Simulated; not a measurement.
**Zr2Ir: one candidate structure**

Aim: relax Zr2Ir from this start, structure listed in a database for this formula (I4/mcm, No. 140), and see where it ends.

Program: an electronic-structure code. Level of theory: DFT PBE, scalar-relativistic, plane waves, PAW. These are calculated values, not measurements.

## (1) Starting point

Symmetry: I4/mcm, No. 140, tetragonal system. The conventional cell has a = 6.502 Å, b = 6.502 Å, c = 5.794 Å, α = 90.00°, β = 90.00°, γ = 90.00°. Zr (site symmetry m2m) has 4 Ir at 2.81 Å and 3 Zr at 3.20 to 3.22 Å as nearest neighbours. Ir (site symmetry 422) has 8 Zr at 2.81 Å and 2 Ir at 2.90 Å as nearest neighbours.

Coordinates:

```cif
data_structure
_symmetry_space_group_name_H-M 'P 1'
_symmetry_Int_Tables_number 1
_cell_length_a 5.4340
_cell_length_b 5.4340
_cell_length_c 5.4340
_cell_angle_alpha 106.511
_cell_angle_beta 106.511
_cell_angle_gamma 115.570
_cell_volume 122.46
loop_
_atom_site_label
_atom_site_type_symbol
_atom_site_fract_x
_atom_site_fract_y
_atom_site_fract_z
_atom_site_occupancy
Zr1 Zr 0.67397 0.17397 0.84795 1
Zr2 Zr 0.32603 0.82603 0.15205 1
Zr3 Zr 0.82603 0.67397 0.50000 1
Zr4 Zr 0.17397 0.32603 0.50000 1
Ir1 Ir 0.75000 0.75000 0.00000 1
Ir2 Ir 0.25000 0.25000 0.00000 1
```

## (2) Quick check of gap, pressure and forces

input.yaml reads:

```yaml
crystal:
  lattice:
    - [-3.25088755, 3.25088755, 2.89683748]
    - [3.25088755, -3.25088755, 2.89683748]
    - [3.25088755, 3.25088755, -2.89683748]
  atoms:
    - { symbol: Zr, position: [0.67397406, 0.17397406, 0.84794812] }
    - { symbol: Zr, position: [0.32602594, 0.82602594, 0.15205188] }
    - { symbol: Zr, position: [0.82602594, 0.67397406, 0.5] }
    - { symbol: Zr, position: [0.17397406, 0.32602594, 0.5] }
    - { symbol: Ir, position: [0.75, 0.75, 0.0] }
    - { symbol: Ir, position: [0.25, 0.25, 0.0] }
basis:
  ecutwfc: 420
kpoints:
  mp_grid: { grid: [4, 4, 4] }
hamiltonian:
  xc: pbe
scf:
  occupations: { method: gaussian, width: 0.1 }
  lower_state_search: "off"
output:
  forces: true
  stress: true
  eigenvalues: true
```

Launch:

```sh
dft run input.yaml --threads 1 --pin off --max-ram 2560MiB --backend cpu --events-out ev --progress --plain --runs-dir out
```

Standard output (excerpt; [...] marks lines left out):

```text
[...]
SCF converged after 6 iterations
Free energy (F): -40610.021496 eV
[...]
E sigma→0 (E₀):  -40610.000348 eV
Entropy (-TS):   -0.042296 eV (-7.049 meV/atom)
Fermi energy:    16.389050 eV
[...]
--- Forces (eV/Å), atoms counted from 1 ---
  atom   1  Zr    -0.14424435    -0.14424435     0.00000000
  atom   2  Zr     0.14424435     0.14424435     0.00000000
  atom   3  Zr    -0.14424435     0.14424435     0.00000000
  atom   4  Zr     0.14424435    -0.14424435     0.00000000
  atom   5  Ir     0.00000000     0.00000000     0.00000000
  atom   6  Ir     0.00000000     0.00000000     0.00000000
[...]
--- Stress (GPa, compression-positive) ---
        1.291061      -0.000000       0.000000
       -0.000000       1.291061       0.000000
       -0.000000      -0.000000      -0.317889
  P = ⅓ Tr σ = 0.7547 GPa (7.547 kbar)
--- Band table (eV; the first three rows and the last of 13) ---
[...]
```

Run time: 2.2 s. Hardware: 1 thread of Intel Xeon 6975P-C (Granite Rapids), shared host; peak memory 0.46 GiB.

The probe gives pressure 0.8 GPa, largest force 0.20 eV/Å, gap on this mesh none (metal). The gap decides the next run's mesh: 10×10×10 points.

[end of part 1 of 3]
